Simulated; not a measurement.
**Ga2S (singlet): one geometry, many settings at a displaced geometry (v2)**

Aim: run Ga2S (singlet) at one geometry under a spread of methods and options, and see what each costs and gives.

Program: an electronic-structure code, Gaussian basis. Level of theory: the settings change from run to run. These are calculated values, not measurements.

20 further runs of the same task are left out: 6 for a known fault of the program, 10 that didn't finish, 4 set aside as unsound or not needed.

## (1) The system

The geometry is a PBE0/def2-TZVP stationary point (not a proven minimum) with its atoms shifted at random (size 0.100 Å). No spin-orbit coupling is included. The filled d shell of Ga may be among the frozen orbitals whatever the setting's name suggests; the logs give the count.

3 atoms, charge 0, spin multiplicity 1.

Atoms are counted from 1 here; the program's logs count them from 0.

Bond lengths: Ga1–S2 2.258 Å, S2–Ga3 2.274 Å. Angles: Ga1–S2–Ga3 173.8°.

As a file:

```xyz
3

Ga    0.0844    0.0052    2.2590
S    -0.0805    0.0136    0.0066
Ga   -0.0039   -0.0188   -2.2656
```

## (2) CCSD/aug-cc-pVDZ

Input file in.yaml:

```yaml
crystal:
  periodic: [false, false, false]
  atoms:
    - {symbol: Ga, position_ang: [0.084376, 0.005225, 2.258998]}
    - {symbol: S, position_ang: [-0.080498, 0.013599, 0.006591]}
    - {symbol: Ga, position_ang: [-0.003878, -0.018825, -2.265589]}
basis:
  gaussian: {orbitals: aug-cc-pVDZ}
magnetization: {spin_polarized: false}
hamiltonian: {xc: {name: B3LYP}}
correlation: {method: ccsd, electrons: outside_noble_gas}
```

Launch:

```
$ dft run in.yaml --threads 1 --pin off --events-out ev --progress --plain --max-ram 2393MiB
```

What it wrote, cut to the lines that bear on the results:

```text
Functional definition: B3LYP
  name "B3LYP"
  cite "Stephens, Devlin, Chabalowski & Frisch, J. Phys. Chem. 98, 11623 (1994) doi:10.1021/j100096a001"
  cite "Becke, Phys. Rev. A 38, 3098 (1988) doi:10.1103/PhysRevA.38.3098"
  cite "Lee, Yang & Parr, Phys. Rev. B 37, 785 (1988) doi:10.1103/PhysRevB.37.785"
  cite "Vosko, Wilk & Nusair, Can. J. Phys. 58, 1200 (1980) doi:10.1139/p80-159"
[...]
1100 factors; integrals over basis functions are off by at most 7.6e-4 eV
[...]
mean field -115595.13138781 eV, -4248.0427253080 hartree, gradient 5.8e-6 eV, S^2 0.000000; 0 other end points of the search recorded, 0 dependent functions left out
33 core orbitals not correlated: weight in the atoms' cores, before any rotation towards them, 0.995 or more for the frozen orbitals, at most 0.005 for the correlated occupied ones
reference -115485.67926025 eV, -4244.0204338093 hartree; 6, 6 occupied and 60, 60 virtual orbitals, 1100 factors
second order -6.58890248 eV of doubles, -0.28659847 eV of singles
cycle   1  -7.07594222 eV  change   -2.1e-1 eV  update   1.0e-1
[...]
cycle  10  -7.42516532 eV  change    1.9e-6 eV  update   7.6e-6
Total energy: -115493.10442557 eV, -4244.2933036019 hartree
```

Run time: 10 s. Hardware: 1 thread of Arm Neoverse V1, shared host; peak memory 0.31 GiB.

From the report: correlation -7.4252 eV; T1 0.023; largest double amplitude 0.04. The orbitals are Kohn-Sham ones, so correlation energy and T1 don't compare with those on Hartree-Fock orbitals.

## (3) MP2 on UHF/cc-pVDZ

Input file in.yaml:

```yaml
crystal:
  periodic: [false, false, false]
  atoms:
    - {symbol: Ga, position_ang: [0.084376, 0.005225, 2.258998]}
    - {symbol: S, position_ang: [-0.080498, 0.013599, 0.006591]}
    - {symbol: Ga, position_ang: [-0.003878, -0.018825, -2.265589]}
basis:
  gaussian: {orbitals: cc-pVDZ}
magnetization: {spin_polarized: true, initial_magnetization: 0}
correlation: {method: mp2, electrons: outside_noble_gas}
accuracy: high
```

Launched as before.

What it wrote:

```text
Functional definition: HF
  name "HF"
  cite "Fock, Z. Phys. 61, 126 (1930) doi:10.1007/BF01340294"
  parent pbe
  exchange = exact_x
  correlation = 0
1426 factors; integrals over basis functions are off by at most 4.4e-9 eV
mean field evaluation 1: about -115485.0354 eV, gradient 1.3e1 eV
mean field evaluation 2: about -115485.0471 eV, gradient 1.3e1 eV
mean field evaluation 4: about -115486.4647 eV, gradient 7.2e-1 eV
mean field evaluation 8: about -115486.4753 eV, gradient 7.0e-4 eV
mean field evaluation 16: about -115486.4743 eV, gradient 1.4e-1 eV
mean field -115486.47534049 eV, -4244.0496892184 hartree, gradient 5.0e-8 eV, S^2 0.000000; 4 other end points of the search recorded, 0 dependent functions left out
33 core orbitals not correlated: weight in the atoms' cores, before any rotation towards them, 0.995 or more for the frozen orbitals, at most 0.006 for the correlated occupied ones
reference -115486.47534049 eV, -4244.0496892184 hartree; 6, 6 occupied and 33, 33 virtual orbitals, 1426 factors
second order -5.86514217 eV of doubles, -0.00000000 eV of singles
Total energy: -115492.34048266 eV, -4244.2652292176 hartree
```

Wall time 7 s (1 thread of Arm Neoverse V1, shared host).

From the report: ⟨S²⟩ of the determinant 0.000 (pure singlet: 0.00).

## (4) CCSD(T) on RHF/cc-pVDZ

Input file in.yaml:

```yaml
crystal:
  periodic: [false, false, false]
  atoms:
    - {symbol: Ga, position_ang: [0.084376, 0.005225, 2.258998]}
    - {symbol: S, position_ang: [-0.080498, 0.013599, 0.006591]}
    - {symbol: Ga, position_ang: [-0.003878, -0.018825, -2.265589]}
basis:
  gaussian: {orbitals: cc-pVDZ, point_charges: [{charge: 1.00, position_ang: [3.603, 0.018, -0.644]}]}
magnetization: {spin_polarized: false}
correlation: {method: ccsd_t, electrons: outside_noble_gas}
accuracy: high
output: {forces: true}
```

Same command.

What it wrote, cut to the lines that bear on the results:

```text
Functional definition: HF
  name "HF"
  cite "Fock, Z. Phys. 61, 126 (1930) doi:10.1007/BF01340294"
  parent pbe
[...]
1428 factors; integrals over basis functions are off by at most 4.4e-9 eV
[...]
mean field -115486.76880915 eV, -4244.0604739928 hartree, gradient 9.7e-9 eV, S^2 0.000000; 2 other end points of the search recorded, 0 dependent functions left out
33 core orbitals not correlated: weight in the atoms' cores, before any rotation towards them, 0.996 or more for the frozen orbitals, at most 0.006 for the correlated occupied ones
reference -115486.76880915 eV, -4244.0604739928 hartree; 6, 6 occupied and 33, 33 virtual orbitals, 1428 factors
second order -5.86799174 eV of doubles, -0.00000000 eV of singles
cycle   1  -6.37293841 eV  change   -5.0e-1 eV  update   9.5e-2
[...]
cycle  25  -6.70615921 eV  change  -6.4e-10 eV  update  5.4e-10
perturbative correction -0.25535619 eV, -0.0093841670 hartree
[...]
Total energy: -115493.73032455 eV, -4244.3163049651 hartree
Atom 0 at     0.084376     0.005225     2.258998 Å, force    -0.039155    -0.006287     0.945411 eV/Å
Atom 1 at    -0.080498     0.013599     0.006591 Å, force     0.413972     0.014615    -0.558831 eV/Å
Atom 2 at    -0.003878    -0.018825    -2.265589 Å, force    -0.065891    -0.009098    -0.424356 eV/Å
Dipole moment:    -0.425005    -0.008783     0.131736 e Å
```

Wall time 14 s (1 thread of Arm Neoverse V1, shared host).

From the report: correlation -6.9615 eV; T1 0.018; largest double amplitude 0.05.

## (5) CCSD on UHF/cc-pVDZ

Input file in.yaml:

```yaml
crystal:
  periodic: [false, false, false]
  atoms:
    - {symbol: Ga, position_ang: [0.084376, 0.005225, 2.258998]}
    - {symbol: S, position_ang: [-0.080498, 0.013599, 0.006591]}
    - {symbol: Ga, position_ang: [-0.003878, -0.018825, -2.265589]}
basis:
  gaussian: {orbitals: cc-pVDZ, point_charges: [{charge: -1.00, position_ang: [4.255, 0.742, -0.653]}]}
magnetization: {spin_polarized: true, initial_magnetization: 0}
correlation: {method: ccsd, electrons: outside_noble_gas}
```

Launched as before.

What it wrote, cut to the lines that bear on the results:

```text
Functional definition: HF
  name "HF"
  cite "Fock, Z. Phys. 61, 126 (1930) doi:10.1007/BF01340294"
  parent pbe
[...]
840 factors; integrals over basis functions are off by at most 4.7e-4 eV
[...]
mean field -115486.59428707 eV, -4244.0540604248 hartree, gradient 3.1e-6 eV, S^2 0.000000; 6 other end points of the search recorded, 0 dependent functions left out
33 core orbitals not correlated: weight in the atoms' cores, before any rotation towards them, 0.995 or more for the frozen orbitals, at most 0.006 for the correlated occupied ones
reference -115486.59428707 eV, -4244.0540604248 hartree; 6, 6 occupied and 33, 33 virtual orbitals, 840 factors
second order -5.86156469 eV of doubles, -0.00000000 eV of singles
cycle   1  -6.35830883 eV  change   -5.0e-1 eV  update   9.7e-2
[...]
cycle  10  -6.69112078 eV  change    7.4e-6 eV  update   7.8e-6
Total energy: -115493.28540785 eV, -4244.2999545781 hartree
```

It took 24 s on 1 thread of Arm Neoverse V1, shared host.

From the report: ⟨S²⟩ of the determinant 0.000 (pure singlet: 0.00); correlation -6.6911 eV; T1 0.019; largest double amplitude 0.05.

## (6) NEVPT2(2,5)/cc-pVDZ

Input file in.yaml:

```yaml
crystal:
  periodic: [false, false, false]
  atoms:
    - {symbol: Ga, position_ang: [0.084376, 0.005225, 2.258998]}
    - {symbol: S, position_ang: [-0.080498, 0.013599, 0.006591]}
    - {symbol: Ga, position_ang: [-0.003878, -0.018825, -2.265589]}
basis:
  gaussian: {orbitals: cc-pVDZ}
correlation: {method: sc_nevpt2, electrons: outside_noble_gas, active_space: {window: {electrons: 2, orbitals: 5}}}
```

The command is unchanged.

What it wrote, cut to the lines that bear on the results:

```text
Functional definition: HF
  name "HF"
  cite "Fock, Z. Phys. 61, 126 (1930) doi:10.1007/BF01340294"
  parent pbe
[...]
840 factors; integrals over basis functions are off by at most 4.7e-4 eV
[...]
mean field -115486.47511831 eV, -4244.0496810536 hartree, gradient 2.4e-6 eV, S^2 0.000000; 0 other end points of the search recorded, 0 dependent functions left out
reference -115486.47511831 eV, -4244.0496810536 hartree; 39, 39 occupied and 33, 33 virtual orbitals, 840 factors
state -115487.33194928 eV, -4244.0811690109 hartree
state -115487.33194928 eV, -4244.0811690109 hartree; corrected -115492.46046388 eV, -4244.2696384460 hartree
state -115486.95302363 eV, -4244.0672437501 hartree
state -115486.95302363 eV, -4244.0672437501 hartree; corrected -115492.27463282 eV, -4244.2628092806 hartree
state -115487.33194928 eV, -4244.0811690109 hartree; corrected -115492.46046388 eV, -4244.2696384460 hartree
state -115487.33039573 eV, -4244.0811119191 hartree
state -115487.33039573 eV, -4244.0811119191 hartree; corrected -115492.45864477 eV, -4244.2695715951 hartree
state -115487.33194928 eV, -4244.0811690109 hartree; corrected -115492.46046388 eV, -4244.2696384460 hartree
the orbitals are reached from a further start. From the first start the search ends at -115486.95296720 eV, -4244.0672416764 hartree
Total energy: -115492.46046388 eV, -4244.2696384460 hartree
```

It took 65 s on 1 thread of Arm Neoverse V1, shared host.

From the report: 17 determinants; active occupations 1.90, 0.04, 0.04, 0.01, 0.00.

## (7) The runs in one table

Where basis and cores are those of an earlier RCCSDT(Q)/cc-pVDZ run (-115493.4863 eV), and the state is the same kind, the miss against it is given.

| level | correlated | functions | energy (eV) | from RCCSDT(Q) (meV) | time |
| --- | --- | --- | --- | --- | --- |
| CCSD/aug-cc-pVDZ (on B3LYP orbitals) | outside noble gas | 99 | -115493.1044 |  | 10 s |
| MP2 on UHF/cc-pVDZ | outside noble gas | 72 | -115492.3405 | 1145.8 | 7 s |
| CCSD(T) on RHF/cc-pVDZ (beside a point charge) | outside noble gas | 72 | -115493.7303 |  | 14 s |
| CCSD on UHF/cc-pVDZ (beside a point charge) | outside noble gas | 72 | -115493.2854 |  | 24 s |
| NEVPT2(2,5)/cc-pVDZ | outside noble gas | 72 | -115492.4605 | 1025.8 | 65 s |

## (8) Results

| quantity | value |
| --- | --- |
| runs | 5 |
| quickest | MP2 on UHF/cc-pVDZ, 7 s |
| slowest | NEVPT2(2,5)/cc-pVDZ, 65 s |

**Reading.** Total energies in different bases, with other cores or another treatment of relativity can't be set against each other. NEVPT2(2,5)/cc-pVDZ took 9 times as long as MP2 on UHF/cc-pVDZ; the jobs differ in more than the method. Among the correlated runs with a miss given, it spans +1026 to +1146 meV.
